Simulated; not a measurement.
# NbB2 (P6/mmm): how the settings move a calculation, part 2 of 2

Question: which choices in the input matter for NbB2 (P6/mmm)?

Reference level DFT PBE, scalar-relativistic, plane waves, PAW.

## (5) Variant: xc_grid 2, hubbard.sites [{species: Nb, l: d, u_eff: 8.0}], hubbard.double_counting fll

input.yaml reads:

```yaml
crystal:
  lattice:
    - [3.07425349713, 2.85356004049e-11, 0.0]
    - [-1.53712674859, 2.662381626173, 0.0]
    - [0.0, 0.0, 3.346493432]
  atoms:
    - { symbol: Nb, position: [1.033542223332e-34, 2.780831753384e-35, 0.0] }
    - { symbol: B, position: [0.3333333333333, 0.6666666666667, 0.5] }
    - { symbol: B, position: [0.6666666666667, 0.3333333333333, 0.5] }
basis:
  ecutwfc: 420
  ecutrho_ratio: 4
  xc_grid: 2
kpoints:
  mp_grid: { grid: [8, 8, 8] }
hamiltonian:
  xc: pbe
  hubbard: { sites: [{ species: Nb, l: d, u_eff: 8.0 }], double_counting: fll }
scf:
  occupations: { method: gaussian, width: 0.05 }
output:
  forces: true
  stress: true
  write_density: true
  write_potential: true
  elf: true
  volumetric_format: npy
```

Launch:

```sh
$ dft run input.yaml --threads 4 --pin off --max-ram 8192MiB --backend cpu --events-out ev --progress --plain --runs-dir out
```

What it wrote:

```text
Warning: RAYON_NUM_THREADS=4 ignored (pool sized by the plan → 4); use --threads N
Nb: projections on atomic orbitals take those of the free atom [Ar 3d10] 4s2 4p6 4d4 5s1, of charge +0.00 (hamiltonian.pseudopotentials.projection_atoms); the dataset's partial waves leave at most 4.9e-6 of an orbital's norm unspanned inside its sphere
B: projections on atomic orbitals take those of the free atom [He] 2s2 2p1, of charge +0.00 (hamiltonian.pseudopotentials.projection_atoms); the dataset's partial waves leave at most 3.0e-9 of an orbital's norm unspanned inside its sphere
Engine: dft, x86_64-unknown-linux-gnu
Pseudopotentials: kind: paw
Pseudopotential: Nb, paw, valence charge 13, recommended cutoff 420 eV (normal), Nb.paw
Pseudopotential: B, paw, valence charge 3, recommended cutoff 420 eV (normal), B.paw
Functional definition: PBE
  parameter kappa = 0.804
  parameter beta = 0.06672455060314922
  exchange = pbe_x(kappa = kappa, mu = beta*pi^2/3)
  correlation = pbe_c(beta = beta)
Crystal: 3 atoms, lattice volume = 27.390 Å³
Basis set: ecut = 420 eV, 551 PW (Γ), exchange–correlation on 48×48×48 points (8 copies of the dense FFT grid, shifted against one another)
Bands: 14, of which v1, the nominal top of the filled ones, is band 10 counted from 1 (9 counted from 0)
Symmetry: 24 space group operations
Space group: P6/mmm (ITA 191), of the structure as read, at distance tolerance 3.0e-5 Å
k-points: 50 of 512
Non-local potential: Nb, projectors of the file, l = 0: 3, l = 1: 2, l = 2: 2, l = 3: 1
Non-local potential: B, projectors of the file, l = 0: 2, l = 1: 2, l = 2: 1
PAW form: soft (Blöchl's): semilocal exchange-correlation on the pseudo side does not see the compensation charge
PAW one-centre angular grid: Nb, 590 points (default); XC on 64 Gauss nodes
PAW one-centre angular grid: B, 110 points (default); XC on 64 Gauss nodes
Initial density: superposition of atomic densities (chi_scale 0.1, normalization cell, long waves kept (reshape's long-wave potential 0.00 eV rms))
Initial wavefunctions: pseudopotential atomic-orbital guess
Functional: x = pbe(κ = 0.804, μ = 0.2195149727645171), c = pbe(β = 0.06672455060314922)
SCF iter   1: F=—  HF=-4860.124352 eV  |F-HF|=—  |Δ(HF+E_count)|=         —  Δρ=1.50e-1  dr2=1.21e1  ethr=3.10e-3  ⟨swp⟩=5.7  Hψ=3520  notcnv=0
preconditioner: auto → none  [metal: Δε(μ)=0.032 eV  Ē_g=10.871 eV  σ=0.050 eV  W_gap=0.34  n_scr=8 (ndim 8)  ℏωp=23.5 eV  f_vac=0.000  D(μ)=1.62/eV (n_scr^D=20)  sad-step TF]
SCF iter   2: F=—  HF=-4857.205149 eV  |F-HF|=—  |Δ(HF+E_count)|=    2.92e0  Δρ=6.91e-2  dr2=2.40e0  ethr=3.10e-3  ⟨swp⟩=2.6  Hψ=1760  notcnv=0  defer=25
SCF iter   3: F=—  HF=-4856.666387 eV  |F-HF|=—  |Δ(HF+E_count)|=   5.39e-1  Δρ=2.39e-2  dr2=2.59e-1  ethr=3.10e-3  ⟨swp⟩=2.9  Hψ=1582  notcnv=0  defer=28
SCF iter   4: F=—  HF=-4856.663992 eV  |F-HF|=—  |Δ(HF+E_count)|=   2.40e-3  Δρ=5.47e-3  dr2=9.15e-3  ethr=1.36e-3  ⟨swp⟩=2.5  Hψ=1428  notcnv=0  defer=28
SCF iter   5: F=—  HF=-4856.666985 eV  |F-HF|=—  |Δ(HF+E_count)|=   2.99e-3  Δρ=1.52e-3  dr2=3.24e-4  ethr=4.81e-5  ⟨swp⟩=2.0  Hψ=1133  notcnv=0  defer=28
SCF iter   6: F=—  HF=-4856.668060 eV  |F-HF|=—  |Δ(HF+E_count)|=   1.07e-3  Δρ=5.99e-4  dr2=1.05e-4  ethr=1.71e-6  ⟨swp⟩=2.0  Hψ=1138  notcnv=0  defer=28
SCF iter   7: F=—  HF=-4856.668282 eV  |F-HF|=—  |Δ(HF+E_count)|=   2.22e-4  Δρ=4.01e-4  dr2=4.40e-5  ethr=5.54e-7  ⟨swp⟩=2.0  Hψ=1153  notcnv=0  defer=28
SCF iter   8: F=—  HF=-4856.668277 eV  |F-HF|=—  |Δ(HF+E_count)|=   5.15e-6  Δρ=1.44e-4  dr2=7.75e-6  ethr=2.32e-7  ⟨swp⟩=2.0  Hψ=1074  notcnv=0  defer=28
SCF iter   9: F=—  HF=-4856.668280 eV  |F-HF|=—  |Δ(HF+E_count)|=   3.84e-6  Δρ=4.00e-5  dr2=2.74e-7  ethr=4.08e-8  ⟨swp⟩=2.0  Hψ=1115  notcnv=0  defer=28
SCF iter  10: F=-4856.668281 eV  HF=-4856.668281 eV  |F-HF|=3.61e-9  |Δ(HF+E_count)|=   6.79e-7  Δρ=7.21e-6  dr2=1.24e-8  ethr=5.26e-10  ⟨swp⟩=11.0  Hψ=4785  notcnv=0
SCF 1 converged in 10 iterations: F = -4856.668281 eV  dr2 = 1.24e-8
SCF converged after 10 iterations
Free energy (F): -4856.668281 eV
Harris-Foulkes:  -4856.668281 eV  (|F-HF|=3.61e-9)
Internal energy: -4856.667449 eV  (E = F + TS)
E sigma→0 (E₀):  -4856.667865 eV
Entropy (-TS):   -0.000832 eV (-0.277 meV/atom)
Fermi energy:    19.049943 eV
--- Per-component energies (eV) ---
  E_band       = -15.531353
  E_kinetic    = 498.736248
  E_local      = -697.879516  (includes V_loc(G=0)·N_el)
  E_nonlocal   = 139.752180
  E_hartree    = 223.351658
  E_xc         = -243.221262
  E_vxc        = -293.839172  (∫ρ·V_xc dr)
  E_hubbard    = 9.561466  (on-site DFT+U / exact-exchange correction)
  E_vhub       = 3.045744  (the Hubbard potential's part of the band-sum identity)
  E_paw        = -3230.048715  (= ΣΔE_a)
  E_vpaw       = -112.047504  (= ΣTr[D̂ρ^β])
  E_aug_tail   = 0.000006  (compensation charges beyond the density's cutoff)
  E_ewald      = -1556.919514
  E_smearing   = -0.000832  (= −TS)
  E_closure    = 0.000000  (closes the sum)
  Σ components = -4856.668281   (vs F -4856.668281, Δ=0.00e0)
--- Forces (eV/Å), atoms counted from 1 ---
  atom   1  Nb     0.00000000     0.00000000     0.00000000
  atom   2  B     -0.00000000    -0.00000000     0.00000000
  atom   3  B      0.00000000     0.00000000     0.00000000
  max |Σ_I F_I| component: 5.55e-17 eV/Å
--- Stress (GPa, compression-positive) ---
        5.853906      -0.000000       0.000000
        0.000000       5.853906       0.000000
        0.000000       0.000000      12.587401
  P = ⅓ Tr σ = 8.0984 GPa (80.984 kbar)
--- Band table (eV; the first three rows and the last of 50) ---
  k-point 0: bands = ["-37.5248", "-13.7439", "-13.1811", "-13.1811", "4.4268", "14.6840", "14.6840", "14.9369", "15.4320", "20.7374", "20.7374", "21.8678", "21.8678", "23.2256"]
  k-point 1: bands = ["-37.5208", "-13.7919", "-13.1774", "-13.1774", "4.6660", "13.7244", "14.8544", "14.8544", "16.5262", "19.8729", "19.8729", "21.3596", "21.3596", "23.3827"]
  k-point 2: bands = ["-37.5100", "-13.9067", "-13.1683", "-13.1683", "5.3234", "12.2131", "15.3584", "15.3584", "17.8006", "18.7445", "18.7445", "20.1531", "20.1531", "23.3201"]
  k-point 49: bands = ["-37.4009", "-13.8700", "-13.7652", "-13.5621", "8.4637", "9.5324", "12.5641", "14.1773", "14.7615", "21.2992", "23.0534", "23.4032", "23.9188", "24.4732"]
Occupation matrices written to <dir>
```

It took 2.4 s on 4 threads of AMD EPYC 7R43 (Zen 3), shared host; peak memory 0.34 GiB.

Changing the Hubbard U and double counting of the Hubbard term moves the energy by +3.21 eV/atom, and the pressure goes from 5.1 to 8.1 GPa. The U term adds an energy of its own, so the shift says nothing about which run is better.

## (6) All runs together

The summary covers parts 1 to 2.

| run | ending | energy change | pressure (GPa) | gap (eV) | force (eV/Å) | cycles | time |
| --- | --- | --- | --- | --- | --- | --- | --- |
| reference | converged | 0 | 5.1 | 0.00 | 0.00 | - | 4.7 s |
| 1: accuracy low | converged | 0.0 meV/atom | 5.1 | 0.00 | 0.00 | 6 | 1.1 s |
| 2: n_extra_bands 16 | converged | 0.0 meV/atom | 5.1 | 0.00 | 0.00 | 6 | 1.2 s |
| 3: xc_grid 2, hubbard.sites [{species: Nb, l: d, u_eff: 8.0}], hubbard.double_counting fll | converged | +3.21 eV/atom (Hubbard term changed: no physical gain or loss) | 8.1 | 0.00 | 0.00 | 10 | 2.4 s |

Times don't compare one to one where runs were asked for different outputs or read a saved state (see the inputs); cycles may leave out searches for a lower state.

**Reading.** Of the converged runs whose energies compare with the reference's, none moves it noticeably. A changed U is a change of model: its shifts are not errors of convergence.
